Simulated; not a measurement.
# C2H9NSi2: one molecule under many settings, part 2 of 2

Gaussian basis; the settings change from run to run.

### Step 7. B3LYP5/ANO-RCC-VTZP

This run has finite nuclei.

The input, in.yaml:

```yaml
crystal:
  periodic: [false, false, false]
  atoms:
    - {symbol: C, position_ang: [-2.888223, -0.554073, -0.062069]}
    - {symbol: C, position_ang: [-1.746831, -0.111691, -0.584186]}
    - {symbol: Si, position_ang: [-0.093441, -0.779612, -0.063337]}
    - {symbol: N, position_ang: [0.923782, 0.456753, 0.584172]}
    - {symbol: Si, position_ang: [2.526514, 0.905919, 0.132734]}
    - {symbol: H, position_ang: [-2.899942, -1.333158, 0.696124]}
    - {symbol: H, position_ang: [-3.857727, -0.167278, -0.364746]}
    - {symbol: H, position_ang: [-1.793737, 0.672795, -1.338710]}
    - {symbol: H, position_ang: [0.650622, -1.352170, -1.215293]}
    - {symbol: H, position_ang: [-0.379719, -1.855313, 0.929216]}
    - {symbol: H, position_ang: [0.524722, 0.980090, 1.352104]}
    - {symbol: H, position_ang: [2.907658, 0.084117, -1.042049]}
    - {symbol: H, position_ang: [2.605706, 2.349672, -0.224817]}
    - {symbol: H, position_ang: [3.507517, 0.674748, 1.229755]}
basis:
  gaussian: {orbitals: ANO-RCC-VTZP, nuclear_model: gaussian}
hamiltonian: {xc: {name: B3LYP5}}
output: {forces: true}
```

Started as:

```
$ dft run in.yaml --threads 4 --pin off --events-out ev --progress --plain --max-ram 10444MiB
```

Standard output:

```text
Functional definition: B3LYP5
  name "B3LYP5"
  cite "Stephens, Devlin, Chabalowski & Frisch, J. Phys. Chem. 98, 11623 (1994) doi:10.1021/j100096a001"
  cite "Becke, Phys. Rev. A 38, 3098 (1988) doi:10.1103/PhysRevA.38.3098"
  cite "Lee, Yang & Parr, Phys. Rev. B 37, 785 (1988) doi:10.1103/PhysRevB.37.785"
  cite "Vosko, Wilk & Nusair, Can. J. Phys. 58, 1200 (1980) doi:10.1139/p80-159"
  parameter a0 = 0.2
  parameter ax = 0.72
  parameter ac = 0.81
  exchange = (1 - a0 - ax)*slater_x + ax*b88_x + a0*exact_x
  correlation = (1 - ac)*vwn5_c + ac*lyp_c
1898 factors; their error is unknown
mean field evaluation 1: about -19486.5088 eV, gradient 7.9e1 eV
mean field evaluation 2: about -19468.0779 eV, gradient 1.1e2 eV
mean field evaluation 4: about -19499.1388 eV, gradient 8.7e0 eV
mean field evaluation 8: about -19499.3186 eV, gradient 1.7e-1 eV
mean field evaluation 16: about -19499.4232 eV, gradient 3.1e-4 eV
mean field -19499.42317005 eV, -716.5905843154 hartree, gradient 3.9e-5 eV, S^2 0.000000; 0 other end points of the search recorded, 0 dependent functions left out
the calculation of the forces begins
reference -19499.42351541 eV, -716.5905970075 hartree; 28, 28 occupied and 256, 256 virtual orbitals, 1898 factors
Total energy: -19499.42351541 eV, -716.5905970075 hartree
Relativity: scalar
Atom 0 at    -2.888223    -0.554073    -0.062069 Å, force    -0.171150    -0.040999     0.047471 eV/Å
Atom 1 at    -1.746831    -0.111691    -0.584186 Å, force    -0.037724     0.091399    -0.098247 eV/Å
Atom 2 at    -0.093441    -0.779612    -0.063337 Å, force    -0.039120    -0.302167    -0.077040 eV/Å
Atom 3 at     0.923782     0.456753     0.584172 Å, force    -0.045493     0.089263     0.126577 eV/Å
Atom 4 at     2.526514     0.905919     0.132734 Å, force     0.340020     0.113230    -0.077691 eV/Å
Atom 5 at    -2.899942    -1.333158     0.696124 Å, force    -0.029302     0.061166    -0.058243 eV/Å
Atom 6 at    -3.857727    -0.167278    -0.364746 Å, force     0.060292    -0.037746     0.033769 eV/Å
Atom 7 at    -1.793737     0.672795    -1.338710 Å, force     0.000098    -0.050504     0.045746 eV/Å
Atom 8 at     0.650622    -1.352170    -1.215293 Å, force    -0.045039     0.021827     0.066267 eV/Å
Atom 9 at    -0.379719    -1.855313     0.929216 Å, force     0.026952     0.051497    -0.052583 eV/Å
Atom 10 at     0.524722     0.980090     1.352104 Å, force    -0.002085     0.009439     0.011244 eV/Å
Atom 11 at     2.907658     0.084117    -1.042049 Å, force    -0.012103     0.053668     0.068421 eV/Å
Atom 12 at     2.605706     2.349672    -0.224817 Å, force     0.001151    -0.072867     0.020365 eV/Å
Atom 13 at     3.507517     0.674748     1.229755 Å, force    -0.046497     0.012794    -0.056056 eV/Å
Dipole moment:    -0.228584     0.122692     0.102306 e Å
```

Wall time 12 s (4 threads of Arm Neoverse V2, shared host); peak memory 1.4 GiB.

Largest force 0.367 eV/Å, dipole 1.34 D.

### Step 8. PBE-QIDH/def2-mTZVP

This run has atoms shaken by 0.03 Å, a grid of angular degree 47, the search for lower states set to off.

The input, in.yaml:

```yaml
crystal:
  periodic: [false, false, false]
  atoms:
    - {symbol: C, position_ang: [-2.860728, -0.534215, -0.062561]}
    - {symbol: C, position_ang: [-1.708607, -0.124432, -0.645934]}
    - {symbol: Si, position_ang: [-0.095679, -0.789213, -0.067315]}
    - {symbol: N, position_ang: [0.916237, 0.459402, 0.620265]}
    - {symbol: Si, position_ang: [2.564797, 0.914928, 0.148513]}
    - {symbol: H, position_ang: [-2.908536, -1.373425, 0.741168]}
    - {symbol: H, position_ang: [-3.895003, -0.167357, -0.352760]}
    - {symbol: H, position_ang: [-1.808159, 0.694797, -1.332223]}
    - {symbol: H, position_ang: [0.642335, -1.306116, -1.206806]}
    - {symbol: H, position_ang: [-0.373373, -1.812554, 0.916873]}
    - {symbol: H, position_ang: [0.520142, 0.961268, 1.381111]}
    - {symbol: H, position_ang: [2.907133, 0.090737, -1.013222]}
    - {symbol: H, position_ang: [2.609574, 2.358102, -0.229337]}
    - {symbol: H, position_ang: [3.459529, 0.687120, 1.178751]}
basis:
  gaussian: {orbitals: def2-mTZVP, final_grid: {core_spheres: 20, valence_spheres: 16, degree: 47}}
hamiltonian: {xc: {name: PBE-QIDH}}
scf: {lower_state_search: off}
output: {forces: true}
```

Same command.

Standard output:

```text
Functional definition: PBE-QIDH
  name "PBE-QIDH"
  cite "Brémond, Sancho-García, Pérez-Jiménez & Adamo, J. Chem. Phys. 141, 031101 (2014) doi:10.1063/1.4890314"
  cite "Perdew, Burke & Ernzerhof, Phys. Rev. Lett. 77, 3865 (1996) doi:10.1103/PhysRevLett.77.3865"
  parameter a = 3^(-1/3)
  parameter c = 1/3
  exchange = (1 - a)*pbe_x + a*exact_x
  correlation = (1 - c)*pbe_c + c*(mp2_os + mp2_ss)
these checks for a lower state are left out or cut short: starts, cluster_reference, orbital_swaps, neighbouring_geometries, increment
1196 factors; integrals over basis functions are off by at most 1.1e-3 eV
mean field evaluation 1: about -19437.4754 eV, gradient 4.9e1 eV
mean field evaluation 2: about -19437.4763 eV, gradient 4.9e1 eV
mean field evaluation 4: about -19442.6254 eV, gradient 4.8e0 eV
mean field evaluation 8: about -19442.6786 eV, gradient 1.2e-1 eV
mean field evaluation 16: about -19442.6786 eV, gradient 6.7e-5 eV
mean field -19442.67864448 eV, -714.5052614637 hartree, gradient 3.6e-6 eV, S^2 0.000000; 0 other end points of the search recorded, 0 dependent functions left out
13 core orbitals not correlated: weight in the atoms' cores, before any rotation towards them, 1.000 or more for the frozen orbitals, at most 0.000 for the correlated occupied ones
reference -19442.67866023 eV, -714.5052620424 hartree; 15, 15 occupied and 100, 100 virtual orbitals, 1196 factors
second order -18.63487688 eV of doubles, -0.00000000 eV of singles
the calculation of the forces begins
Total energy: -19448.89028585 eV, -714.7335350738 hartree
Atom 0 at    -2.860728    -0.534215    -0.062561 Å, force    -0.721032    -1.040122     0.489757 eV/Å
Atom 1 at    -1.708607    -0.124432    -0.645934 Å, force    -1.874525    -0.388003     1.284025 eV/Å
Atom 2 at    -0.095679    -0.789213    -0.067315 Å, force     0.637902     1.196661     0.042950 eV/Å
Atom 3 at     0.916237     0.459402     0.620265 Å, force     1.031052    -0.528604    -1.134011 eV/Å
Atom 4 at     2.564797     0.914928     0.148513 Å, force    -2.702879     0.373050    -1.192964 eV/Å
Atom 5 at    -2.908536    -1.373425     0.741168 Å, force     0.315387     1.630168    -1.573209 eV/Å
Atom 6 at    -3.895003    -0.167357    -0.352760 Å, force     1.585211    -0.291653     0.347946 eV/Å
Atom 7 at    -1.808159     0.694797    -1.332223 Å, force     0.190583     0.145742    -0.428777 eV/Å
Atom 8 at     0.642335    -1.306116    -1.206806 Å, force     0.339642    -0.328583    -0.324799 eV/Å
Atom 9 at    -0.373373    -1.812554     0.916873 Å, force    -0.226785    -0.584707     0.384133 eV/Å
Atom 10 at     0.520142     0.961268     1.381111 Å, force    -0.270745     0.405232     0.592133 eV/Å
Atom 11 at     2.907133     0.090737    -1.013222 Å, force     0.099401    -0.107236    -0.180229 eV/Å
Atom 12 at     2.609574     2.358102    -0.229337 Å, force     0.092574    -0.177995     0.065827 eV/Å
Atom 13 at     3.459529     0.687120     1.178751 Å, force     1.504213    -0.303948     1.627219 eV/Å
Dipole moment:    -0.132150     0.107066     0.130111 e Å
Checks for a lower state left out: starts, cluster_reference, orbital_swaps, neighbouring_geometries, increment
```

It took 7.5 s on 4 threads of Arm Neoverse V2, shared host.

Largest force 2.978 eV/Å, dipole 1.03 D.

### Step 9. RPBE/aug-cc-pVDZ

This run has coordinates scaled by 1.12.

The input, in.yaml:

```yaml
crystal:
  periodic: [false, false, false]
  atoms:
    - {symbol: C, position_ang: [-3.234809, -0.620562, -0.069517]}
    - {symbol: C, position_ang: [-1.956451, -0.125094, -0.654288]}
    - {symbol: Si, position_ang: [-0.104653, -0.873166, -0.070938]}
    - {symbol: N, position_ang: [1.034636, 0.511563, 0.654273]}
    - {symbol: Si, position_ang: [2.829695, 1.014630, 0.148662]}
    - {symbol: H, position_ang: [-3.247935, -1.493137, 0.779659]}
    - {symbol: H, position_ang: [-4.320654, -0.187352, -0.408515]}
    - {symbol: H, position_ang: [-2.008986, 0.753530, -1.499355]}
    - {symbol: H, position_ang: [0.728697, -1.514431, -1.361128]}
    - {symbol: H, position_ang: [-0.425286, -2.077950, 1.040722]}
    - {symbol: H, position_ang: [0.587688, 1.097701, 1.514357]}
    - {symbol: H, position_ang: [3.256577, 0.094211, -1.167095]}
    - {symbol: H, position_ang: [2.918391, 2.631633, -0.251795]}
    - {symbol: H, position_ang: [3.928420, 0.755717, 1.377326]}
basis:
  gaussian: {orbitals: aug-cc-pVDZ}
hamiltonian: {xc: {name: RPBE}}
```

The command is unchanged.

Standard output:

```text
Functional definition: RPBE
  name "RPBE"
  cite "Hammer, Hansen & Nørskov, Phys. Rev. B 59, 7413 (1999) doi:10.1103/PhysRevB.59.7413"
  cite "Perdew, Burke & Ernzerhof, Phys. Rev. Lett. 77, 3865 (1996) doi:10.1103/PhysRevLett.77.3865"
  parameter kappa = 0.804
  parameter beta = 0.06672455060314922
  exchange = rpbe_x(kappa = kappa, mu = beta*pi^2/3)
  correlation = pbe_c(beta = beta)
1938 factors; their error is unknown
mean field evaluation 1: about -19446.7584 eV, gradient 8.1e1 eV
mean field evaluation 2: about -19353.7361 eV, gradient 1.6e2 eV
mean field evaluation 4: about -19460.9661 eV, gradient 2.4e1 eV
mean field evaluation 8: about -19462.5981 eV, gradient 3.1e-1 eV
mean field evaluation 16: about -19462.5009 eV, gradient 5.4e-4 eV
mean field -19462.50090778 eV, -715.2337162041 hartree, gradient 3.0e-5 eV, S^2 0.000000; 0 other end points of the search recorded, 0 dependent functions left out
reference -19462.50103664 eV, -715.2337209396 hartree; 28, 28 occupied and 176, 176 virtual orbitals, 1938 factors
Total energy: -19462.50103664 eV, -715.2337209396 hartree
```

It took 2.1 s on 4 threads of Arm Neoverse V2, shared host.

### Step 10. BLYP/STO-3G

This run has a grid of angular degree 47, finite nuclei, D3(BJ) with three-body dispersion.

The input, in.yaml:

```yaml
crystal:
  periodic: [false, false, false]
  atoms:
    - {symbol: C, position_ang: [-2.888223, -0.554073, -0.062069]}
    - {symbol: C, position_ang: [-1.746831, -0.111691, -0.584186]}
    - {symbol: Si, position_ang: [-0.093441, -0.779612, -0.063337]}
    - {symbol: N, position_ang: [0.923782, 0.456753, 0.584172]}
    - {symbol: Si, position_ang: [2.526514, 0.905919, 0.132734]}
    - {symbol: H, position_ang: [-2.899942, -1.333158, 0.696124]}
    - {symbol: H, position_ang: [-3.857727, -0.167278, -0.364746]}
    - {symbol: H, position_ang: [-1.793737, 0.672795, -1.338710]}
    - {symbol: H, position_ang: [0.650622, -1.352170, -1.215293]}
    - {symbol: H, position_ang: [-0.379719, -1.855313, 0.929216]}
    - {symbol: H, position_ang: [0.524722, 0.980090, 1.352104]}
    - {symbol: H, position_ang: [2.907658, 0.084117, -1.042049]}
    - {symbol: H, position_ang: [2.605706, 2.349672, -0.224817]}
    - {symbol: H, position_ang: [3.507517, 0.674748, 1.229755]}
basis:
  gaussian: {orbitals: STO-3G, final_grid: {core_spheres: 20, valence_spheres: 16, degree: 47}, nuclear_model: gaussian}
hamiltonian: {xc: {name: BLYP}, dispersion: d3bjatm}
```

Launched as before.

Standard output:

```text
Functional definition: BLYP
  name "BLYP"
  cite "Becke, Phys. Rev. A 38, 3098 (1988) doi:10.1103/PhysRevA.38.3098"
  cite "Lee, Yang & Parr, Phys. Rev. B 37, 785 (1988) doi:10.1103/PhysRevB.37.785"
  parameter beta = 0.0042
  parameter a = 0.04918
  parameter b = 0.132
  parameter c = 0.2533
  parameter d = 0.349
  exchange = b88_x(beta = beta)
  correlation = lyp_c(a = a, b = b, c = c, d = d)
520 factors; integrals over basis functions are off by at most 3.1e-5 eV
mean field evaluation 1: about -19229.9664 eV, gradient 3.4e1 eV
mean field evaluation 2: about -19228.1286 eV, gradient 4.3e1 eV
mean field evaluation 4: about -19233.3895 eV, gradient 1.6e0 eV
mean field evaluation 8: about -19233.2777 eV, gradient 1.6e-1 eV
mean field -19233.27783988 eV, -706.8099238316 hartree, gradient 2.0e-5 eV, S^2 0.000000; 0 other end points of the search recorded, 0 dependent functions left out
reference -19233.27819824 eV, -706.8099370011 hartree; 28, 28 occupied and 14, 14 virtual orbitals, 520 factors
Total energy: -19233.97998333 eV, -706.8357271276 hartree
```

It took 0.75 s on 4 threads of Arm Neoverse V2, shared host.

### Step 11. The runs in one table

| level | charge | multiplicity | geometry | functions | energy (eV) | time |
| --- | --- | --- | --- | --- | --- | --- |
| B97/6-31++G** | 0 | 1 | relaxed | 157 | -19462.547 | 4.8 s |
| RPBE/aug-cc-pVDZ | 0 | 1 | shaken | 204 | -19443.218 | 13 s |
| revPBE0/aug-cc-pVTZ | 0 | 1 | relaxed | 445 | -19464.647 | 13 s |
| rPW86-PBE/def2-TZVPD | 0 | 1 | relaxed | 278 | -19493.195 | 8 s |
| B97M-V/6-31G | 0 | 3 | shaken | 71 | -19453.095 | 7 s |
| B3LYP5/ANO-RCC-VTZP | 0 | 1 | relaxed | 284 | -19499.424 | 12 s |
| PBE-QIDH/def2-mTZVP | 0 | 1 | shaken | 128 | -19448.890 | 7.5 s |
| RPBE/aug-cc-pVDZ | 0 | 1 | scaled | 204 | -19462.501 | 2.1 s |
| BLYP/STO-3G | 0 | 1 | relaxed | 42 | -19233.980 | 0.75 s |

### Step 12. Summary of results

The summary covers parts 1 to 2.

| quantity | value |
| --- | --- |
| runs | 9 |
| quickest | BLYP/STO-3G, 0.75 s |
| slowest | RPBE/aug-cc-pVDZ, 13 s |
| spread of total energies, same state and geometry | 265.4 eV |
| dipole, same state and geometry | 1.28 to 1.34 D |

In words: RPBE/aug-cc-pVDZ took 17 times as long as BLYP/STO-3G. The jobs differ in tasks and options as well as level. The totals spread over 265 eV; they can't be compared across methods or bases. Some of these runs are scalar-relativistic and others not, which shifts the totals of all-electron atoms past neon by eV; core potentials, where a basis has them, take the core out of the total altogether. At the PBE0-D4/def2-TZVP geometry and in the same state, runs without warnings or point charges leave forces up to 0.72 eV/Å (B97/6-31++G**), against 91.7 eV/Å where the atoms were moved. At that geometry and state the dipole changes by 5 % between the lowest and highest value.
